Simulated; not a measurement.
## Molecular dynamics of Li7Mg4H16, charge -1

The input (input.yaml):

```yaml
accuracy: low
crystal:
  lattice:
    - [4.972863, 0.0, 0.0]
    - [0.0, 9.393545, 0.0]
    - [0.0, 0.0, 5.908357]
  atoms:
    - { symbol: Li, position: [0.982448, 0.289465, 0.25] }
    - { symbol: Li, position: [0.482448, 0.210535, 0.25] }
    - { symbol: Li, position: [0.517552, 0.789465, 0.25] }
    - { symbol: Mg, position: [0.5, 0.5, 0.0] }
    - { symbol: Mg, position: [0.0, 0.0, 0.0] }
    - { symbol: H, position: [0.705988, 0.58711, 0.25] }
    - { symbol: H, position: [0.294012, 0.41289, 0.25] }
    - { symbol: H, position: [0.205988, 0.91289, 0.25] }
    - { symbol: H, position: [0.794012, 0.08711, 0.25] }
    - { symbol: H, position: [0.717857, 0.322984, 0.0] }
    - { symbol: H, position: [0.282143, 0.677016, 0.0] }
    - { symbol: H, position: [0.217857, 0.177016, 0.0] }
    - { symbol: H, position: [0.782143, 0.822984, 0.0] }
    - { symbol: Li, position: [0.982448, 0.289465, 0.75] }
    - { symbol: Li, position: [0.017552, 0.710535, 0.75] }
    - { symbol: Li, position: [0.482448, 0.210535, 0.75] }
    - { symbol: Li, position: [0.517552, 0.789465, 0.75] }
    - { symbol: Mg, position: [0.5, 0.5, 0.5] }
    - { symbol: Mg, position: [0.0, 0.0, 0.5] }
    - { symbol: H, position: [0.705988, 0.58711, 0.75] }
    - { symbol: H, position: [0.294012, 0.41289, 0.75] }
    - { symbol: H, position: [0.205988, 0.91289, 0.75] }
    - { symbol: H, position: [0.794012, 0.08711, 0.75] }
    - { symbol: H, position: [0.717857, 0.322984, 0.5] }
    - { symbol: H, position: [0.282143, 0.677016, 0.5] }
    - { symbol: H, position: [0.217857, 0.177016, 0.5] }
    - { symbol: H, position: [0.782143, 0.822984, 0.5] }
total_charge: -1
basis:
  ecutwfc: 500.0
kpoints:
  mp_grid: { grid: [2, 1, 2] }
hamiltonian:
  xc: r2scan
scf:
  occupations: { method: fermi_dirac, width: 0.05 }
  lower_state_search: "off"
md:
  timestep: 0.75
  n_steps: 30
  ensemble: nvt_langevin
  temperature: 500.0
  initial_velocities: maxwell_boltzmann
  seed: 217073
  friction: 0.005
```

Run as:

```bash
$ dft run input.yaml --threads 1 --pin off --max-ram 3072MiB --backend cpu --events-out ev --progress --plain --runs-dir out
```

It starts from an unrelaxed structure (largest force component 0.80 eV/Å).

Output, in part (step lines):

```
md step     0: t =     0.00 fs  T =   481.5 K  F+E_penalty+E_count = -9402.25916843 eV  E_kin = 1.680380 eV  (7 SCF iters)
md step     1: t =     0.75 fs  T =   463.8 K  F+E_penalty+E_count = -9402.21406462 eV  E_kin = 1.618808 eV  (6 SCF iters)
md step     2: t =     1.50 fs  T =   441.3 K  F+E_penalty+E_count = -9402.15186098 eV  E_kin = 1.540073 eV  (6 SCF iters)
md step     3: t =     2.25 fs  T =   423.5 K  F+E_penalty+E_count = -9402.07740797 eV  E_kin = 1.477908 eV  (6 SCF iters)
md step     4: t =     3.00 fs  T =   386.2 K  F+E_penalty+E_count = -9401.99936338 eV  E_kin = 1.347840 eV  (6 SCF iters)
md step     5: t =     3.75 fs  T =   368.0 K  F+E_penalty+E_count = -9401.92132526 eV  E_kin = 1.284460 eV  (4 SCF iters)
md step     6: t =     4.50 fs  T =   350.8 K  F+E_penalty+E_count = -9401.84611209 eV  E_kin = 1.224402 eV  (4 SCF iters)
md step     7: t =     5.25 fs  T =   338.8 K  F+E_penalty+E_count = -9401.77871021 eV  E_kin = 1.182580 eV  (4 SCF iters)
md step     8: t =     6.00 fs  T =   322.7 K  F+E_penalty+E_count = -9401.71944008 eV  E_kin = 1.126131 eV  (5 SCF iters)
md step     9: t =     6.75 fs  T =   305.7 K  F+E_penalty+E_count = -9401.66902123 eV  E_kin = 1.066859 eV  (4 SCF iters)
md step    10: t =     7.50 fs  T =   299.8 K  F+E_penalty+E_count = -9401.62681192 eV  E_kin = 1.046463 eV  (6 SCF iters)
md step    11: t =     8.25 fs  T =   284.9 K  F+E_penalty+E_count = -9401.59251855 eV  E_kin = 0.994206 eV  (5 SCF iters)
md step    12: t =     9.00 fs  T =   280.2 K  F+E_penalty+E_count = -9401.57028533 eV  E_kin = 0.977899 eV  (4 SCF iters)
md step    13: t =     9.75 fs  T =   277.0 K  F+E_penalty+E_count = -9401.56251521 eV  E_kin = 0.966792 eV  (5 SCF iters)
md step    14: t =    10.50 fs  T =   280.9 K  F+E_penalty+E_count = -9401.56938076 eV  E_kin = 0.980442 eV  (4 SCF iters)
md step    15: t =    11.25 fs  T =   285.5 K  F+E_penalty+E_count = -9401.58617438 eV  E_kin = 0.996472 eV  (5 SCF iters)
md step    16: t =    12.00 fs  T =   291.8 K  F+E_penalty+E_count = -9401.60962808 eV  E_kin = 1.018257 eV  (5 SCF iters)
md step    17: t =    12.75 fs  T =   312.0 K  F+E_penalty+E_count = -9401.63765188 eV  E_kin = 1.089002 eV  (4 SCF iters)
md step    18: t =    13.50 fs  T =   314.0 K  F+E_penalty+E_count = -9401.66466786 eV  E_kin = 1.095818 eV  (5 SCF iters)
md step    19: t =    14.25 fs  T =   321.1 K  F+E_penalty+E_count = -9401.68755488 eV  E_kin = 1.120654 eV  (4 SCF iters)
md step    20: t =    15.00 fs  T =   315.6 K  F+E_penalty+E_count = -9401.70752417 eV  E_kin = 1.101461 eV  (6 SCF iters)
md step    21: t =    15.75 fs  T =   332.2 K  F+E_penalty+E_count = -9401.72742112 eV  E_kin = 1.159347 eV  (5 SCF iters)
md step    22: t =    16.50 fs  T =   332.9 K  F+E_penalty+E_count = -9401.74336461 eV  E_kin = 1.161953 eV  (4 SCF iters)
md step    23: t =    17.25 fs  T =   336.5 K  F+E_penalty+E_count = -9401.75461256 eV  E_kin = 1.174549 eV  (4 SCF iters)
md step    24: t =    18.00 fs  T =   330.5 K  F+E_penalty+E_count = -9401.76039664 eV  E_kin = 1.153395 eV  (5 SCF iters)
md step    25: t =    18.75 fs  T =   342.5 K  F+E_penalty+E_count = -9401.76063757 eV  E_kin = 1.195478 eV  (5 SCF iters)
md step    26: t =    19.50 fs  T =   349.0 K  F+E_penalty+E_count = -9401.75619651 eV  E_kin = 1.217894 eV  (4 SCF iters)
md step    27: t =    20.25 fs  T =   325.4 K  F+E_penalty+E_count = -9401.74272311 eV  E_kin = 1.135803 eV  (4 SCF iters)
md step    28: t =    21.00 fs  T =   304.9 K  F+E_penalty+E_count = -9401.72050780 eV  E_kin = 1.064203 eV  (4 SCF iters)
md step    29: t =    21.75 fs  T =   300.4 K  F+E_penalty+E_count = -9401.69380788 eV  E_kin = 1.048389 eV  (5 SCF iters)
md step    30: t =    22.50 fs  T =   296.0 K  F+E_penalty+E_count = -9401.66435653 eV  E_kin = 1.033129 eV  (6 SCF iters)
```

All steps were run. The mean temperature of the second half is 36 % below the set value. A run of 0.022 ps of so small a system gives no equilibrium averages. Limits of this set-up: coarse k mesh, low accuracy level, charged cell in a uniform background, uncorrected.

Mean squared displacements from the first frame to the last, about the centre of mass: Li 0.04 Å², Mg 0.01 Å², H 0.10 Å².

Last frame:

```xyz
27
Lattice="4.9729 0.0000 0.0000 0.0000 9.3935 0.0000 0.0000 0.0000 5.9084" Properties=species:S:1:pos:R:3
Li 4.777 2.558 1.653
Li 2.370 2.160 1.379
Li 2.722 7.386 1.640
Mg 2.459 4.653 0.057
Mg -0.033 -0.037 0.072
H 3.344 5.395 1.553
H 1.311 3.832 1.505
H 1.306 8.921 1.547
H 4.019 0.783 1.508
H 3.408 2.906 0.138
H 1.691 6.183 -0.465
H 0.874 1.684 0.033
H 3.617 7.907 -0.236
Li 4.970 2.664 4.411
Li -0.014 6.803 4.248
Li 2.420 1.867 4.298
Li 2.479 7.484 4.407
Mg 2.326 4.800 2.949
Mg 0.094 -0.029 2.974
H 3.688 5.173 4.307
H 1.514 3.845 4.208
H 1.113 8.761 4.459
H 3.991 0.776 4.414
H 3.546 2.829 2.783
H 1.670 6.697 3.047
H 0.971 1.752 2.935
H 3.875 7.974 3.049
```

Run time: 6.2 min on 1 thread of Intel(R) Xeon(R) Platinum 8259CL CPU @ 2.50GHz (Skylake/Cascade Lake) (shared host), peak memory 1 GiB.
